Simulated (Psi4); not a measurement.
# AsH3 (arsine): wB97M-V/cc-pVTZ

Aim: the vertical ionisation energy of AsH3 (arsine) at wB97M-V/cc-pVTZ, from 2 runs. 

The results are computed with Psi4 1.11.

2 further runs of the same task are left out: 1 that didn't finish, 1 set aside as unsound or not needed.

**The experiment to reproduce.**

NIST CCCBDB quotes, for the gas: dipole moment 0.2 D.

How close the calculation comes is told below.

## Step 1: The structure to begin with

AsH3: 4 atoms, total charge 0, spin state singlet. As SMILES, `[AsH3]`. Geometry: relaxed at PBE0-D4/def2-TZVP.

Bond lengths: As1–H2 1.522 Å, As1–H3 1.522 Å, As1–H4 1.522 Å. Angles: H2–As1–H3 92.0°, H2–As1–H4 92.0°, H3–As1–H4 92.0°.

## Step 2: A single-point energy at wB97M-V/cc-pVTZ

run.py reads:

```python
import numpy as np
from ase.calculators.psi4 import Psi4
from ase import Atoms

atoms = Atoms(['As', 'H', 'H', 'H'], positions=[
    [-0.215800, 0.487600, -0.346000],
    [0.349900, 0.630300, 1.059400],
    [-1.068000, -0.705500, 0.061100],
    [0.933900, -0.412500, -0.774500],
])
calc = Psi4(atoms=atoms, method='wb97m-v', basis='cc-pVTZ', memory='1600MB', num_threads=1, charge=0, multiplicity=1, label='psi4-calc')
calc.psi4.set_options({'puream': True, 'e_convergence': 1e-09, 'd_convergence': 1e-08, 'scf_type': 'pk', 'dft_radial_points': 99, 'dft_spherical_points': 590})
atoms.calc = calc

print(f'energy: {atoms.get_potential_energy():.6f} eV')
```

Started as:

```console
python run.py
```

psi4-calc.dat:

```text
[...]
  Running in c1 symmetry.
[...]
  Nuclear repulsion =   35.153177936618192
[...]
  Multiplicity = 1
[...]
  Nalpha       = 18
  Nbeta        = 18
[...]
    Number of basis functions: 85
[...]
   @RKS iter   1: -2236.56773582085361   -2.26854e+00   2.35848e-02 DIIS/ADIIS
[...]
   @RKS iter  10: -2237.56318947544969   -1.72804e-11   3.89027e-09 DIIS
[...]
    Orbital Energies [Eh]
    ---------------------
    Doubly Occupied:
       1A   -426.473085     2A    -54.133499     3A    -48.299746
       4A    -48.299746     5A    -48.298544     6A     -7.178893
       7A     -5.197288     8A     -5.197288     9A     -5.192490
      10A     -1.757944    11A     -1.757944    12A     -1.754257
      13A     -1.754257    14A     -1.751994    15A     -0.753669
      16A     -0.459316    17A     -0.459312    18A     -0.368183
[...]
  @RKS Final Energy: -2237.56318947544969
   => Energetics <=
    Nuclear Repulsion Energy =             35.1531779366181922
    One-Electron Energy =               -3186.1206408152706899
    Two-Electron Energy =                 980.0873123697853089
    DFT Exchange-Correlation Energy =     -66.8336788257783780
    Empirical Dispersion Energy =           0.0000000000000000
    VV10 Nonlocal Energy =                  0.1506398591961808
    Total Energy =                      -2237.5631894754496898
[...]
 Multipole Moments:
 ------------------------------------------------------------------------------------
     Multipole            Electronic (a.u.)      Nuclear  (a.u.)        Total (a.u.)
 ------------------------------------------------------------------------------------
 L = 1.  Multiply by 2.5417464519 to convert [e a0] to [Debye]
 Dipole X            :         -0.8330797            0.8719188            0.0388390
 Dipole Y            :          1.8823972           -1.9702011           -0.0878039
 Dipole Z            :         -1.3356799            1.3979791            0.0622992
 Magnitude           :                                                    0.1144517
[...]
```

On the terminal:

```text
energy: -60887.195703 eV
```

It took 2.7 min on 1 thread of AMD EPYC, shared host; peak memory 1.9 GiB.

## Step 3: The doublet cation

job.json reads:

```json
{
  "schema_name": "qcschema_input",
  "schema_version": 1,
  "molecule": {
    "schema_name": "qcschema_molecule",
    "schema_version": 2,
    "symbols": ["As", "H", "H", "H"],
    "geometry": [-0.4078029, 0.92143046, -0.65384524, 0.66121517, 1.19109438, 2.00197586, -2.0182275, -1.33320178, 0.11546227, 1.76481523, -0.77951203, -1.46359288],
    "molecular_charge": 1,
    "molecular_multiplicity": 2,
    "fix_symmetry": "c1"
  },
  "driver": "energy",
  "model": {
    "method": "wb97m-v",
    "basis": "cc-pVTZ"
  },
  "keywords": {
    "reference": "uks",
    "puream": true,
    "e_convergence": 1e-09,
    "d_convergence": 1e-08,
    "scf_type": "pk",
    "dft_radial_points": 99,
    "dft_spherical_points": 590,
    "maxiter": 100
  }
}
```

Started as:

```console
psi4 --qcschema job.json -n 1 --memory 1600MB
```

stdout:

```text
[...]
  Running in c1 symmetry.
[...]
  Nuclear repulsion =   35.153177912119610
[...]
  Multiplicity = 2
[...]
  Nalpha       = 18
  Nbeta        = 17
[...]
    Number of basis functions: 85
[...]
   @UKS iter   1: -2236.43871860931176   -2.13953e+00   2.17621e-02 DIIS/ADIIS
[...]
   @UKS iter  11: -2237.18104392638952   -4.04725e-11   4.94229e-09 DIIS
[...]
   @S^2 Observed:                7.513810115E-01
[...]
    Orbital Energies [Eh]
    ---------------------
    Alpha Occupied:
       1A   -426.809880     2A    -54.467974     3A    -48.636198
       4A    -48.633563     5A    -48.633563     6A     -7.513950
       7A     -5.535237     8A     -5.528610     9A     -5.528610
      10A     -2.092954    11A     -2.092525    12A     -2.092525
      13A     -2.086560    14A     -2.086560    15A     -1.063696
      16A     -0.745195    17A     -0.745191    18A     -0.701324
    Alpha Virtual:
      19A     -0.171925    20A     -0.171921    21A     -0.126815
      22A      0.023020    23A      0.023021    24A      0.025078
      25A      0.047626    26A      0.056855    27A      0.056855
[...]
  @UKS Final Energy: -2237.18104392638952
   => Energetics <=
    Nuclear Repulsion Energy =             35.1531779121196095
    One-Electron Energy =               -3174.4173184222127020
    Two-Electron Energy =                 968.6339548998171267
    DFT Exchange-Correlation Energy =     -66.6987381882193091
    Empirical Dispersion Energy =           0.0000000000000000
    VV10 Nonlocal Energy =                  0.1478798721056615
    Total Energy =                      -2237.1810439263899752
[...]
 Multipole Moments:
 ------------------------------------------------------------------------------------
     Multipole            Electronic (a.u.)      Nuclear  (a.u.)        Total (a.u.)
 ------------------------------------------------------------------------------------
 L = 1.  Multiply by 2.5417464519 to convert [e a0] to [Debye]
 Dipole X            :         -0.7919480            0.8719188            0.0799708
 Dipole Y            :          1.7895082           -1.9702011           -0.1806929
 Dipole Z            :         -1.2697760            1.3979791            0.1282032
 Magnitude           :                                                    0.2355447
[...]
```

The result, in JSON:

```text
{
 "driver": "energy",
 "model": {
  "method": "wb97m-v",
  "basis": "cc-pVTZ"
 },
 "success": true,
 "return_result": -2237.1810439263895,
 "properties": {
  "calcinfo_nbasis": 85,
  "calcinfo_nmo": 85,
  "calcinfo_nalpha": 18,
  "calcinfo_nbeta": 17,
  "calcinfo_natom": 4,
  "nuclear_repulsion_energy": 35.15317791211961,
  "return_energy": -2237.1810439263895,
  "scf_one_electron_energy": -3174.4173184222127,
  "scf_two_electron_energy": 968.6339548998171,
  "scf_vv10_energy": 0.14787987210566148,
  "scf_xc_energy": -66.69873818821931,
  "scf_dipole_moment": [0.07997080872599205, -0.18069287309544735, 0.1282031504193304],
  "scf_total_energy": -2237.1810439263895,
  "scf_iterations": 11
 }
}
```

It took 3.5 min on 1 thread of AMD EPYC, shared host; peak memory 1.9 GiB.

## Step 4: Results

Level: wB97M-V/cc-pVTZ.

```
                                          quantity           value
                        singlet AsH3: total energy  -2237.56319 Eh
                       singlet AsH3: dipole moment          0.29 D
                         singlet AsH3: HOMO energy       -10.02 eV
                         singlet AsH3: LUMO energy         2.42 eV
                       singlet AsH3: HOMO–LUMO gap        12.44 eV
                      doublet cation: total energy  -2237.18104 Eh
doublet cation: HOMO energy (highest over α and β)       -19.08 eV
 doublet cation: LUMO energy (lowest over α and β)       -10.84 eV
                              doublet cation: ⟨S²⟩           0.751
vertical ionisation energy (to the doublet cation)       10.399 eV
```

**Reading.** Removing an electron at fixed nuclei costs 10.40 eV (240 kcal/mol). The negative HOMO energy of the first species, 10.02 eV, lies 0.38 eV below that difference. At wB97M-V/cc-pVTZ: The measured dipole moment is 0.20 D (NIST CCCBDB); the computed value is 0.09 D (45 %) too high.
